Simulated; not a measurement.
# GeAs+ (triplet): one geometry, many settings, part 2 of 2

Gaussian basis; the settings change from run to run. The steps go on from the part before.

### 6 BCCD on ROHF/def2-SVPD

in.yaml

```yaml
crystal:
  periodic: [false, false, false]
  atoms:
    - {symbol: Ge, position_ang: [0.000000, 0.000000, 0.000000]}
    - {symbol: As, position_ang: [0.000000, 0.000000, 2.243700]}
basis:
  gaussian: {orbitals: def2-SVPD, point_charges: [{charge: 1.00, position_ang: [3.586, -0.015, 0.331]}]}
total_charge: 1
magnetization: {spin_polarized: false, initial_magnetization: 2}
correlation: {method: bccd, electrons: outside_noble_gas}
```

Launch:

```
dft run in.yaml --threads 1 --pin off --events-out ev --progress --plain --max-ram 2393MiB
```

Log:

```text
Functional definition: HF
  name "HF"
  cite "Fock, Z. Phys. 61, 126 (1930) doi:10.1007/BF01340294"
  parent pbe
  exchange = exact_x
  correlation = 0
725 factors; integrals over basis functions are off by at most 6.2e-4 eV
mean field evaluation 1: about -117241.8053 eV, gradient 1.1e1 eV
mean field evaluation 2: about -117241.8175 eV, gradient 1.1e1 eV
mean field evaluation 4: about -117242.4758 eV, gradient 2.0e0 eV
mean field evaluation 8: about -117242.5526 eV, gradient 6.3e-1 eV
mean field evaluation 16: about -117242.9545 eV, gradient 5.6e-1 eV
mean field evaluation 32: about -117242.6300 eV, gradient 6.0e-1 eV
mean field evaluation 64: about -117242.6712 eV, gradient 1.2e0 eV
mean field evaluation 96: about -117242.1169 eV, gradient 6.2e-1 eV
mean field evaluation 128: about -117242.9568 eV, gradient 3.3e-1 eV
mean field evaluation 160: about -117242.0198 eV, gradient 1.3e0 eV
mean field evaluation 192: about -117240.0493 eV, gradient 2.5e-2 eV
mean field evaluation 224: about -117239.6585 eV, gradient 2.7e-4 eV
mean field evaluation 256: about -117239.5201 eV, gradient 6.4e-1 eV
mean field evaluation 288: about -117242.9587 eV, gradient 6.2e-3 eV
mean field evaluation 320: about -117240.0117 eV, gradient 2.8e-1 eV
mean field evaluation 352: about -117239.7007 eV, gradient 6.3e-1 eV
mean field evaluation 384: about -117239.0698 eV, gradient 4.7e0 eV
mean field evaluation 416: about -117238.6394 eV, gradient 1.3e0 eV
mean field evaluation 448: about -117238.6845 eV, gradient 6.0e-1 eV
mean field evaluation 480: about -117238.6986 eV, gradient 3.0e-1 eV
mean field evaluation 512: about -117238.6253 eV, gradient 1.1e1 eV
mean field evaluation 544: about -117242.0471 eV, gradient 6.9e-4 eV
mean field evaluation 576: about -117239.6758 eV, gradient 2.8e-1 eV
mean field evaluation 608: about -117238.6511 eV, gradient 2.5e-2 eV
mean field evaluation 640: about -117239.5223 eV, gradient 5.2e-1 eV
mean field evaluation 672: about -117239.0166 eV, gradient 3.9e-3 eV
mean field evaluation 704: about -117242.4160 eV, gradient 6.4e-1 eV
mean field evaluation 736: about -117240.0491 eV, gradient 3.0e-1 eV
mean field evaluation 768: about -117239.5420 eV, gradient 2.4e0 eV
mean field -117242.95870035 eV, -4308.5992621060 hartree, gradient 2.5e-6 eV, S^2 2.000000; 16 other end points of the search recorded, 0 dependent functions left out
mean field evaluation 800: about -117242.4058 eV, gradient 6.9e0 eV
mean field evaluation 832: about -117243.1166 eV, gradient 5.5e-1 eV
mean field evaluation 864: about -117242.4656 eV, gradient 4.7e-1 eV
mean field evaluation 896: about -117242.8904 eV, gradient 2.1e0 eV
determinant -117242.95870035 eV, -4308.5992621060 hartree, with singles and doubles -117247.18133350 eV, -4308.7544410122 hartree
determinant -117242.43568394 eV, -4308.5800416076 hartree, with singles and doubles -117247.14271682 eV, -4308.7530218753 hartree
determinant -117242.04710482 eV, -4308.5657615883 hartree, with singles and doubles -117246.78640907 eV, -4308.7399278070 hartree
determinant -117240.04945062 eV, -4308.4923491507 hartree, with singles and doubles -117244.09040143 eV, -4308.6408513539 hartree
determinant -117239.65849907 eV, -4308.4779819463 hartree, with singles and doubles -117243.91175237 eV, -4308.6342861217 hartree
determinant -117239.52775912 eV, -4308.4731773416 hartree, with singles and doubles -117243.90564924 eV, -4308.6340618358 hartree
determinant -117242.95870035 eV, -4308.5992621060 hartree, with singles and doubles -117247.24304531 eV, -4308.7567088795 hartree
determinant -117242.43568394 eV, -4308.5800416076 hartree, with singles and doubles -117247.19638318 eV, -4308.7549940778 hartree
determinant -117242.04710482 eV, -4308.5657615883 hartree, with singles and doubles -117246.76855044 eV, -4308.7392715145 hartree
28 core orbitals not correlated: weight in the atoms' cores, before any rotation towards them, 1.000 or more for the frozen orbitals, at most 0.000 for the correlated occupied ones
reference -117242.95870035 eV, -4308.5992621060 hartree; 5, 3 occupied and 43, 45 virtual orbitals, 725 factors
second order -3.35347177 eV of doubles, -0.06160692 eV of singles
cycle   1  -4.34416570 eV  change   -6.0e-2 eV  update   1.5e-1
cycle   2  -4.33115089 eV  change    1.3e-2 eV  update   4.0e-2
cycle   3  -4.28058670 eV  change    5.1e-2 eV  update   1.6e-2
cycle   4  -4.26190560 eV  change    1.9e-2 eV  update   7.4e-3
cycle   5  -4.26003683 eV  change    1.9e-3 eV  update   3.4e-3
cycle   6  -4.26016461 eV  change   -1.3e-4 eV  update   1.6e-3
cycle   7  -4.25968339 eV  change    4.8e-4 eV  update   1.0e-3
cycle   8  -4.25946396 eV  change    2.2e-4 eV  update   8.2e-4
cycle   9  -4.25940081 eV  change    6.3e-5 eV  update   7.5e-4
cycle  10  -4.25926224 eV  change    1.4e-4 eV  update   7.1e-4
cycle  11  -4.25902941 eV  change    2.3e-4 eV  update   6.6e-4
cycle  12  -4.25883811 eV  change    1.9e-4 eV  update   6.1e-4
cycle  13  -4.25868610 eV  change    1.5e-4 eV  update   5.6e-4
cycle  14  -4.25841905 eV  change    2.7e-4 eV  update   5.1e-4
cycle  15  -4.25796279 eV  change    4.6e-4 eV  update   4.4e-4
cycle  16  -4.25740131 eV  change    5.6e-4 eV  update   3.4e-4
cycle  17  -4.25672397 eV  change    6.8e-4 eV  update   2.4e-4
cycle  18  -4.25674533 eV  change   -2.1e-5 eV  update   1.1e-4
cycle  19  -4.25688584 eV  change   -1.4e-4 eV  update   9.6e-5
cycle  20  -4.25680913 eV  change    7.7e-5 eV  update   6.9e-5
cycle  21  -4.25664331 eV  change    1.7e-4 eV  update   7.5e-5
cycle  22  -4.25660899 eV  change    3.4e-5 eV  update   2.1e-5
cycle  23  -4.25661817 eV  change   -9.2e-6 eV  update   1.3e-5
cycle  24  -4.25662048 eV  change   -2.3e-6 eV  update   4.9e-6
Total energy: -117247.21532083 eV, -4308.7556900236 hartree
```

Wall time 53 s (1 thread of Arm Neoverse V1, shared host).

From the report: correlation -4.2566 eV; largest double amplitude 0.12.

### 7 All runs side by side

| level | correlated | functions | energy (eV) | time |
| --- | --- | --- | --- | --- |
| CCSD/cc-pVDZ (on PBE0 orbitals) | outside noble gas | 54 | -117263.4218 | 9.5 s |
| MRCISD+Q(relaxed)(8,6)/6-31G | outside noble gas | 58 | -117244.7727 | 15 s |
| CCSDT on ROHF/6-31G* | outside noble gas | 70 | -117249.8011 | 2 min |
| CCSD(T) on UHF/aug-cc-pVDZ | outside noble gas | 72 | -117264.0312 | 78 s |
| BCCD on ROHF/def2-SVPD (beside a point charge) | outside noble gas | 76 | -117247.2153 | 53 s |

### 8 Results

This closing draws on all 2 parts.

```
quantity                                   value
    runs                                       5
quickest  CCSD/cc-pVDZ (on PBE0 orbitals), 9.5 s
 slowest             CCSDT on ROHF/6-31G*, 2 min
```

**Reading.** Total energies in different bases, with other cores or another treatment of relativity can't be set against each other. «valence» and «outside noble gas» are the program's key words; the logs give how many orbitals each freezes, and for Ga to Kr the 3d shell needn't follow the word's plain sense. CCSDT on ROHF/6-31G* took 13 times as long as CCSD/cc-pVDZ (on PBE0 orbitals); the jobs differ in more than the method.
